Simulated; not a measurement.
# P: a listed cell, distorted in several ways

How do energy, forces, pressure and gap of P change under random distortions, further strains and shifts, swapped elements, distortions that keep the symmetry? Each case is one self-consistent run.

Method: DFT PBE, scalar-relativistic, plane waves, PAW.

## Step 1: Starting point

Symmetry: R-3m, No. 166, trigonal system. Conventional cell: a = 3.451 Å, b = 3.451 Å, c = 9.389 Å, α = 90.00°, β = 90.00°, γ = 120.00°. Around P (site symmetry 3m) lie 3 P at 2.29 Å.

As a file:

```cif
data_structure
_symmetry_space_group_name_H-M 'P 1'
_symmetry_Int_Tables_number 1
_cell_length_a 3.7102
_cell_length_b 3.7102
_cell_length_c 3.7102
_cell_angle_alpha 55.437
_cell_angle_beta 55.437
_cell_angle_gamma 55.437
_cell_volume 32.29
loop_
_atom_site_label
_atom_site_type_symbol
_atom_site_fract_x
_atom_site_fract_y
_atom_site_fract_z
_atom_site_occupancy
P1 P 0.22708 0.22708 0.22708 1
P2 P 0.77292 0.77292 0.77292 1
```

The structure comes from the Materials Project (structure only).

## Step 2: A distortion of lower symmetry

The change: strain xx, yy, zz, yz, xz, xy = +1.9, +0.7, +0.0, -0.4, +0.6, -1.0 %; atoms moved by 0.25 Å root mean square, at most 0.25 Å.

input.yaml

```yaml
crystal:
  lattice:
    - [1.766827217, 0.9749874187, 3.1380215505]
    - [-1.7485094851, 1.0095019223, 3.1169331888]
    - [0.0390493028, -2.0176326522, 3.1380286939]
  atoms:
    - { symbol: P, position: [0.2262362335, 0.2954095741, 0.2262362335] }
    - { symbol: P, position: [0.7737637665, 0.7045904259, 0.7737637665] }
basis:
  ecutwfc: 420
kpoints:
  mp_grid: { grid: [12, 12, 12] }
hamiltonian:
  xc: pbe
scf:
  occupations: { method: gaussian, width: 0.1 }
output:
  forces: true
  stress: true
  eigenvalues: true
  populations: true
```

The run is started by

```bash
dft run input.yaml --threads 1 --pin off --max-ram 1331MiB --backend cpu --events-out ev --progress --plain --runs-dir out
```

The log of the run, cut to the lines that bear on the results:

```text
Warning: 2 symmetry operations that the atoms keep within the bar at which the run's group was sought (crystal.symmetry.tolerance 1.0e-5, or twice it) were not taken beside the 2 unitary ones that the detection took (of a slab, those that keep its plane). If the more symmetric cell is [...]
Warning: RAYON_NUM_THREADS=1 ignored (pool sized by the plan → 1); use --threads N
[...]
Pseudopotentials: kind: paw
Pseudopotential: P, paw, valence charge 5, recommended cutoff 420 eV (normal), P.paw
Functional definition: PBE
[...]
Crystal: 2 atoms, lattice volume = 33.123 Å³
Basis set: ecut = 420 eV, 645 PW (Γ), exchange–correlation on 50×50×50 points (8 copies of the dense FFT grid, shifted against one another)
Bands: 9, of which v1, the nominal top of the filled ones, is band 5 counted from 1 (4 counted from 0)
Symmetry: 2 space group operations
k-points: 868 of 1728
[...]
SCF iter   1: F=—  HF=-1511.059019 eV  |F-HF|=—  |Δ(HF+E_count)|=         —  Δρ=1.87e-3  dr2=1.00e-3  ethr=1.77e-3  ⟨swp⟩=6.5  Hψ=67890  notcnv=0
[...]
SCF iter   6: F=-1511.058588 eV  HF=-1511.058588 eV  |F-HF|=2.80e-8  |Δ(HF+E_count)|=   7.41e-8  Δρ=1.03e-5  dr2=4.24e-8  ethr=1.00e-9  ⟨swp⟩=7.3  Hψ=44593  notcnv=0
[...]
SCF converged after 6 iterations
Free energy (F): -1511.058588 eV
[...]
E sigma→0 (E₀):  -1511.056920 eV
Entropy (-TS):   -0.003336 eV (-1.668 meV/atom)
Fermi energy:    9.162775 eV
[...]
--- Forces (eV/Å), atoms counted from 1 ---
  atom   1  P     -0.22748117     0.13138118     0.15998171
  atom   2  P      0.22748117    -0.13138118    -0.15998171
[...]
--- Stress (GPa, compression-positive) ---
       -0.854708      -1.229884      -1.719262
       -1.229884      -2.275553       0.992800
       -1.719262       0.992800     -16.004849
  P = ⅓ Tr σ = -6.3784 GPa (-63.784 kbar)
--- Band table (eV; the first three rows and the last of 868) ---
  k-point 0: bands = ["-6.2166", "5.9127", "5.9963", "7.5650", "7.7052", "11.9351", "12.6683", "13.4178", "14.0021"]
[...]
--- Löwdin populations: 2 sites ---
  site symbol       q [e]
     0      P      4.9299
     1      P      4.9299
  spilling = 0.014012 (of n_electrons = 10.000000)
```

Run time: 38 s. Hardware: 1 thread of an x86-64 CPU, shared host; peak memory 0.54 GiB.

Site by site:

```tsv
atom	Löwdin electrons
P1	4.93
P2	4.93
```

## Step 3: A distortion of lower symmetry

The change: strain xx, yy, zz, yz, xz, xy = +1.3, +2.6, +3.5, -2.0, +0.0, +0.0 %; atoms moved by 0.25 Å root mean square, at most 0.25 Å.

input.yaml

```yaml
crystal:
  lattice:
    - [1.7486428084, 0.9600080629, 3.2183216538]
    - [-1.7486428084, 0.9600080629, 3.2183216538]
    - [0.0, -2.1077969265, 3.2781025276]
  atoms:
    - { symbol: P, position: [0.2691341938, 0.2691341938, 0.2150485709] }
    - { symbol: P, position: [0.7308658062, 0.7308658062, 0.7849514291] }
basis:
  ecutwfc: 420
kpoints:
  mp_grid: { grid: [15, 15, 15] }
hamiltonian:
  xc: pbe
scf:
  occupations: { method: gaussian, width: 0.1 }
output:
  forces: true
  stress: true
  eigenvalues: true
  populations: true
```

The run is started by

```bash
dft run input.yaml --threads 1 --pin off --max-ram 1331MiB --backend cpu --events-out ev --progress --plain --runs-dir out
```

The log of the run, cut to the lines that bear on the results:

```text
Warning: RAYON_NUM_THREADS=1 ignored (pool sized by the plan → 1); use --threads N
[...]
[... 3 set-up lines as earlier in the session ...]
[...]
Crystal: 2 atoms, lattice volume = 34.730 Å³
Basis set: ecut = 420 eV, 689 PW (Γ), exchange–correlation on 54×54×54 points (8 copies of the dense FFT grid, shifted against one another)
Bands: 9, of which v1, the nominal top of the filled ones, is band 5 counted from 1 (4 counted from 0)
Symmetry: 4 space group operations
Space group: C2/m (ITA 12), of the structure as read, at distance tolerance 3.3e-5 Å
k-points: 904 of 3375
[...]
SCF iter   1: F=—  HF=-1510.884783 eV  |F-HF|=—  |Δ(HF+E_count)|=         —  Δρ=1.85e-3  dr2=1.04e-3  ethr=1.77e-3  ⟨swp⟩=6.9  Hψ=70555  notcnv=0
[...]
SCF iter   7: F=-1510.884350 eV  HF=-1510.884350 eV  |F-HF|=9.78e-9  |Δ(HF+E_count)|=   4.73e-8  Δρ=5.92e-6  dr2=1.45e-8  ethr=1.00e-9  ⟨swp⟩=6.8  Hψ=44791  notcnv=0
[...]
SCF converged after 7 iterations
Free energy (F): -1510.884350 eV
[...]
E sigma→0 (E₀):  -1510.882690 eV
Entropy (-TS):   -0.003320 eV (-1.660 meV/atom)
Fermi energy:    8.341903 eV
[...]
--- Forces (eV/Å), atoms counted from 1 ---
  atom   1  P      0.00000000     0.57149459     0.00019871
  atom   2  P      0.00000000    -0.57149459    -0.00019871
[...]
--- Stress (GPa, compression-positive) ---
       -6.600867      -0.000000       0.000000
       -0.000000      -2.281741       1.673214
        0.000000       1.673214     -21.464244
  P = ⅓ Tr σ = -10.1156 GPa (-101.156 kbar)
--- Band table (eV; the first three rows and the last of 904) ---
  k-point 0: bands = ["-6.4146", "4.7695", "5.1780", "6.9184", "7.4752", "11.4908", "11.6788", "13.1186", "13.7214"]
[...]
--- Löwdin populations: 2 sites ---
  site symbol       q [e]
     0      P      4.9359
     1      P      4.9359
  spilling = 0.012812 (of n_electrons = 10.000000)
```

Wall time 44 s (1 thread of an x86-64 CPU, shared host); peak memory 0.56 GiB.

By site:

```tsv
atom	Löwdin electrons
P1	4.94
P2	4.94
```

Sizes of the forces (eV/Å): P1 0.57, P2 0.57.

## Step 4: One element swapped, cell strained: P → As, first probe

The change: As takes all sites of P, and lengths are scaled by 1.067 as a first guess of the size; strain xx, yy, zz, yz, xz, xy = +2.2, +2.2, +2.2, +0.0, +0.0, +0.0 %.

input.yaml

```yaml
crystal:
  lattice:
    - [1.8831245717, 1.0872224784, 3.4151308722]
    - [-1.8831245717, 1.0872224784, 3.4151308722]
    - [0.0, -2.1744449567, 3.4151308722]
  atoms:
    - { symbol: As, position: [0.22708025, 0.22708025, 0.22708025] }
    - { symbol: As, position: [0.77291975, 0.77291975, 0.77291975] }
basis:
  ecutwfc: 420
kpoints:
  mp_grid: { grid: [6, 6, 6] }
hamiltonian:
  xc: pbe
scf:
  occupations: { method: gaussian, width: 0.1 }
output:
  forces: true
  stress: true
  eigenvalues: true
```

The run is started by

```bash
dft run input.yaml --threads 1 --pin off --max-ram 1331MiB --backend cpu --events-out ev --progress --plain --runs-dir out
```

The log of the run, cut to the lines that bear on the results:

```text
[...]
SCF converged after 6 iterations
Free energy (F): -9712.271980 eV
[...]
E sigma→0 (E₀):  -9712.271197 eV
Entropy (-TS):   -0.001567 eV (-0.784 meV/atom)
Fermi energy:    11.229044 eV
[...]
--- Forces (eV/Å), atoms counted from 1 ---
  atom   1  As    -0.00000000     0.00000000     0.35494781
  atom   2  As    -0.00000000    -0.00000000    -0.35494781
[...]
--- Stress (GPa, compression-positive) ---
        4.901375      -0.000000       0.000000
        0.000000       4.901375      -0.000000
       -0.000000      -0.000000       4.553159
  P = ⅓ Tr σ = 4.7853 GPa (47.853 kbar)
--- Band table (eV; the first three rows and the last of 32) ---
  k-point 0: bands = ["-25.1815", "-25.1815", "-25.1345", "-25.1345", "-25.0994", "-25.0613", "-25.0613", "-25.0493", "-25.0145", "-25.0145", "-4.0591", "5.5503", "8.7776", "9.0149", "9.0149", "12.9164", "14.1658", "14.1658", "17.8856"]
[...]
```

Wall time 3 s (1 thread of an x86-64 CPU, shared host); peak memory 0.33 GiB.

## Step 5: Substitution of an element, cell strained: P → As

Edit input.yaml of step 4 so:

```diff
@@ -11,3 +11,3 @@
 kpoints:
-  mp_grid: { grid: [6, 6, 6] }
+  mp_grid: { grid: [15, 15, 15] }
 hamiltonian:
@@ -20 +20,2 @@
   eigenvalues: true
+  populations: true
```

The run is started by

```bash
dft run input.yaml --threads 1 --pin off --max-ram 1331MiB --backend cpu --events-out ev --progress --plain --runs-dir out
```

The log of the run, cut to the lines that bear on the results:

```text
Warning: RAYON_NUM_THREADS=1 ignored (pool sized by the plan → 1); use --threads N
[...]
[... 1 set-up line as earlier in the session ...]
Pseudopotential: As, paw, valence charge 15, recommended cutoff 420 eV (normal), As.paw
[... 1 set-up line as earlier in the session ...]
[...]
Crystal: 2 atoms, lattice volume = 41.952 Å³
Basis set: ecut = 420 eV, 821 PW (Γ), exchange–correlation on 60×60×60 points (8 copies of the dense FFT grid, shifted against one another)
Bands: 19, of which v1, the nominal top of the filled ones, is band 15 counted from 1 (14 counted from 0)
Symmetry: 12 space group operations
Space group: R-3m (ITA 166), of the structure as read, at distance tolerance 3.5e-5 Å
k-points: 344 of 3375
[...]
SCF iter   1: F=—  HF=-9712.228769 eV  |F-HF|=—  |Δ(HF+E_count)|=         —  Δρ=1.53e-3  dr2=8.89e-4  ethr=1.77e-3  ⟨swp⟩=5.3  Hψ=30915  notcnv=0
[...]
SCF iter   7: F=-9712.228683 eV  HF=-9712.228683 eV  |F-HF|=5.46e-9  |Δ(HF+E_count)|=   9.78e-9  Δρ=4.15e-6  dr2=1.04e-8  ethr=3.33e-10  ⟨swp⟩=4.4  Hψ=24844  notcnv=0
[...]
SCF converged after 7 iterations
Free energy (F): -9712.228683 eV
[...]
E sigma→0 (E₀):  -9712.228341 eV
Entropy (-TS):   -0.000683 eV (-0.341 meV/atom)
Fermi energy:    11.190738 eV
[...]
--- Forces (eV/Å), atoms counted from 1 ---
  atom   1  As     0.00000000     0.00000000     0.47940598
  atom   2  As    -0.00000000    -0.00000000    -0.47940598
[...]
--- Stress (GPa, compression-positive) ---
        4.908802      -0.000000       0.000000
        0.000000       4.908802      -0.000000
       -0.000000      -0.000000       4.863391
  P = ⅓ Tr σ = 4.8937 GPa (48.937 kbar)
--- Band table (eV; the first three rows and the last of 344) ---
  k-point 0: bands = ["-25.1763", "-25.1763", "-25.1296", "-25.1296", "-25.0934", "-25.0560", "-25.0560", "-25.0432", "-25.0088", "-25.0088", "-4.0613", "5.5609", "8.7876", "9.0114", "9.0114", "12.9024", "14.1616", "14.1616", "17.8924"]
[...]
--- Löwdin populations: 2 sites ---
  site symbol       q [e]
     0     As     14.9610
     1     As     14.9610
  spilling = 0.002597 (of n_electrons = 30.000000)
```

It took 30 s on 1 thread of an x86-64 CPU, shared host; peak memory 0.5 GiB.

Site by site:

```tsv
atom	Löwdin electrons
As1	14.96
As2	14.96
```

## Step 6: A change within the space group

Against the listed cell: strain xx, yy, zz, yz, xz, xy = +2.0, +2.0, +8.0, +0.0, +0.0, +0.0 %; atoms moved by 0.10 Å root mean square, at most 0.10 Å.

input.yaml

```yaml
crystal:
  lattice:
    - [1.7599808228, 1.0161254018, 3.3795849611]
    - [-1.7599808228, 1.0161254018, 3.3795849611]
    - [0.0, -2.0322508036, 3.3795849611]
  atoms:
    - { symbol: P, position: [0.2164295339, 0.2164295339, 0.2164295339] }
    - { symbol: P, position: [0.7835704661, 0.7835704661, 0.7835704661] }
basis:
  ecutwfc: 420
kpoints:
  mp_grid: { grid: [15, 15, 15] }
hamiltonian:
  xc: pbe
scf:
  occupations: { method: gaussian, width: 0.1 }
output:
  forces: true
  stress: true
  eigenvalues: true
```

The run is started by

```bash
dft run input.yaml --threads 1 --pin off --max-ram 1331MiB --backend cpu --events-out ev --progress --plain --runs-dir out
```

The log of the run, cut to the lines that bear on the results:

```text
Warning: RAYON_NUM_THREADS=1 ignored (pool sized by the plan → 1); use --threads N
[...]
[... 3 set-up lines as earlier in the session ...]
[...]
Crystal: 2 atoms, lattice volume = 36.264 Å³
Basis set: ecut = 420 eV, 713 PW (Γ), exchange–correlation on 54×54×54 points (8 copies of the dense FFT grid, shifted against one another)
Bands: 9, of which v1, the nominal top of the filled ones, is band 5 counted from 1 (4 counted from 0)
[... 1 set-up line as earlier in the session ...]
Space group: R-3m (ITA 166), of the structure as read, at distance tolerance 3.3e-5 Å
k-points: 344 of 3375
[...]
SCF iter   1: F=—  HF=-1511.125182 eV  |F-HF|=—  |Δ(HF+E_count)|=         —  Δρ=2.72e-3  dr2=3.05e-3  ethr=1.77e-3  ⟨swp⟩=6.5  Hψ=26667  notcnv=0
[...]
SCF iter   6: F=-1511.124509 eV  HF=-1511.124509 eV  |F-HF|=1.65e-9  |Δ(HF+E_count)|=   2.95e-9  Δρ=2.72e-6  dr2=2.91e-9  ethr=3.26e-10  ⟨swp⟩=5.0  Hψ=18614  notcnv=0
[...]
SCF converged after 6 iterations
Free energy (F): -1511.124509 eV
[...]
E sigma→0 (E₀):  -1511.123189 eV
Entropy (-TS):   -0.002640 eV (-1.320 meV/atom)
Fermi energy:    8.561735 eV
[...]
--- Forces (eV/Å), atoms counted from 1 ---
  atom   1  P      0.00000000    -0.00000000     1.25891532
  atom   2  P      0.00000000     0.00000000    -1.25891532
[...]
--- Stress (GPa, compression-positive) ---
       -0.695176       0.000000       0.000000
        0.000000      -0.695176       0.000000
        0.000000      -0.000000       2.434527
  P = ⅓ Tr σ = 0.3481 GPa (3.481 kbar)
--- Band table (eV; the first three rows and the last of 344) ---
  k-point 0: bands = ["-7.3461", "4.1141", "5.3485", "5.3485", "6.0497", "8.8784", "10.5352", "10.5352", "15.1022"]
[...]
```

Wall time 14 s (1 thread of an x86-64 CPU, shared host); peak memory 0.41 GiB.

(Part 1 of 2 ends here.)
